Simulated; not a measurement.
**ZnSe: a line through an energy map**

An exercise on one series of results from a longer session: the logs are not shown, and one member is left open.

Method: DFT LDA, scalar-relativistic, plane waves, PAW.

8 further runs of the same task are left out: 8 set aside as unsound or not needed.

## The starting structure

The structure is cubic, space group F-43m (No. 216). Conventional cell: a = 5.567 Å, b = 5.567 Å, c = 5.567 Å, α = 90.00°, β = 90.00°, γ = 90.00°. Zn (site symmetry -43m) has 4 Se at 2.41 Å as nearest neighbours. Around Se (site symmetry -43m) lie 4 Zn at 2.41 Å.

As a file:

```xyz
2
Lattice="0.0000 2.7836 2.7836 2.7836 0.0000 2.7836 2.7836 2.7836 0.0000" Properties=species:S:1:pos:R:3 pbc="T T T"
Zn    0.0000    0.0000    0.0000
Se    4.1754    4.1754    4.1754
```

This cell was relaxed beforehand with the same method: volume 21.57 Å³/atom, gap on the mesh 1.25 eV.

## Plan of the line

The energy is mapped over two homogeneous strains; x, y and z are the crystal's own axes (z along the conventional c), which in the input's Cartesian frame point along (1.00, 0.00, 0.00), (0.00, 0.00, -1.00), (0.00, 1.00, 0.00).

- strain +e along x and -e along y: 9 values from −4 to 4 %
- strain +e along z and -e/2 along x and y: 9 values from −11.00 to 11.00 %

Nothing else is relaxed (symmetry fixes all fractional coordinates). Energies count from the relaxed crystal. Points are written as (first, second).

The first run:

input.yaml reads:

```yaml
crystal:
  lattice:
    - [0.0, 2.4774125984, 2.9923803857]
    - [2.8810359992, 0.0, 2.9923803857]
    - [2.8810359992, 2.4774125984, 0.0]
  atoms:
    - { symbol: Zn, position: [0.0, 0.0, 0.0] }
    - { symbol: Se, position: [0.75, 0.75, 0.75] }
basis:
  ecutwfc: 520.0
kpoints:
  mp_grid: { grid: [8, 8, 8] }
hamiltonian:
  xc: lda
  pseudopotentials: { kind: paw, paw: { folder: soft_1 } }
scf:
  occupations: { method: gaussian, width: 0.05 }
output:
  forces: true
  stress: true
  eigenvalues: true
```

Run with:

```sh
$ dft run input.yaml --threads 1 --pin off --max-ram 2048MiB --backend cpu --events-out ev --progress --plain --runs-dir out
```

Steps of the session up to this table: Grid point (−2 %, −11.00 %); Grid point (−2 %, −8.25 %); Grid point (−2 %, −5.50 %); Grid point (−2 %, −2.75 %); Grid point (−2 %, 0.00 %); The run at (−2 %, 2.75 %); Point (−2 %, 8.25 %); The run at (−2 %, 11.00 %).

One of the session's tables, all rows but one given; the rest of the session is left out.

```
strain +e along z and -e/2 along x and y (%)  energy (meV/atom)  slope (meV/atom per %)  pressure (GPa)  band gap on the k-mesh (eV)
                                      −11.00               42.7                    −6.6          −0.044                         0.89
                                       −8.25               26.2                    −5.4          −0.013                         0.96
                                       −5.50               13.4                    −3.9           0.001                         1.05
                                       −2.75                5.2                    −2.1           0.004                         1.14
                                        0.00                2.1                    −0.1           0.001                         1.17
                                        2.75                  ?                       ?               ?                            ?
                                        5.50               14.3                     4.7           0.011                         1.05
                                        8.25               31.0                     7.5           0.042                         0.97
                                       11.00               55.7                    10.5           0.104                         0.85
```

Q: Estimate the row for strain +e along z and -e/2 along x and y (%) = 2.75 from the others.

Worked estimate for «energy (meV/atom)». A straight line through the neighbours (0.00, 2.1) and (5.50, 14.3) gives 2.1 + (14.3 − 2.1) × (2.75 − 0.00) / (5.50 − 0.00) = 8.2; a parabola fitted to 4 rows on both sides gives 4.9.

The run gave: energy (meV/atom): 4.9; slope (meV/atom per %): 2.2; pressure (GPa): 0.001; band gap on the k-mesh (eV): 1.12. In «energy (meV/atom)» the line misses by +3.3 and the parabola by 0.0.

Energies count from the relaxed crystal. Rows without a step come from runs not printed here or follow by symmetry. Slopes come from the forces (and the stress, where the cell changes), not from differences of energies.

**Reading.** Along the line the energy is lowest at 0.00 %, 2.1 meV/atom from the zero. Energies and slopes round the minimum, fitted together, put the minimum at 0.110 %, with a curvature of about 0.78 meV/atom per %². Divided by the reference volume, that is a stiffness of about 58 GPa for this pattern of strain. The highest point computed, at 11.00 %, lies 53.6 meV/atom above the lowest. This is one cut through a surface in two coordinates; the map's lowest point lies off it.

Caveats from the session: These are semilocal Kohn-Sham gaps, which aren't the measured quantity. Warnings in the runs' records: pseudo functional mismatch.

Timing: 10 timed runs behind this (inputs of 2 atoms) took 5.9 s to 4.7 min of wall time each (median 7.1 s), on one thread of Intel Xeon 6975P-C (Granite Rapids). For example: LDA single point (8 runs), 5.9 to 8.3 s each; LDA cell relaxation, 19 s. Each time covers all that its run computed. The hosts were shared with other jobs. The program was a development build.
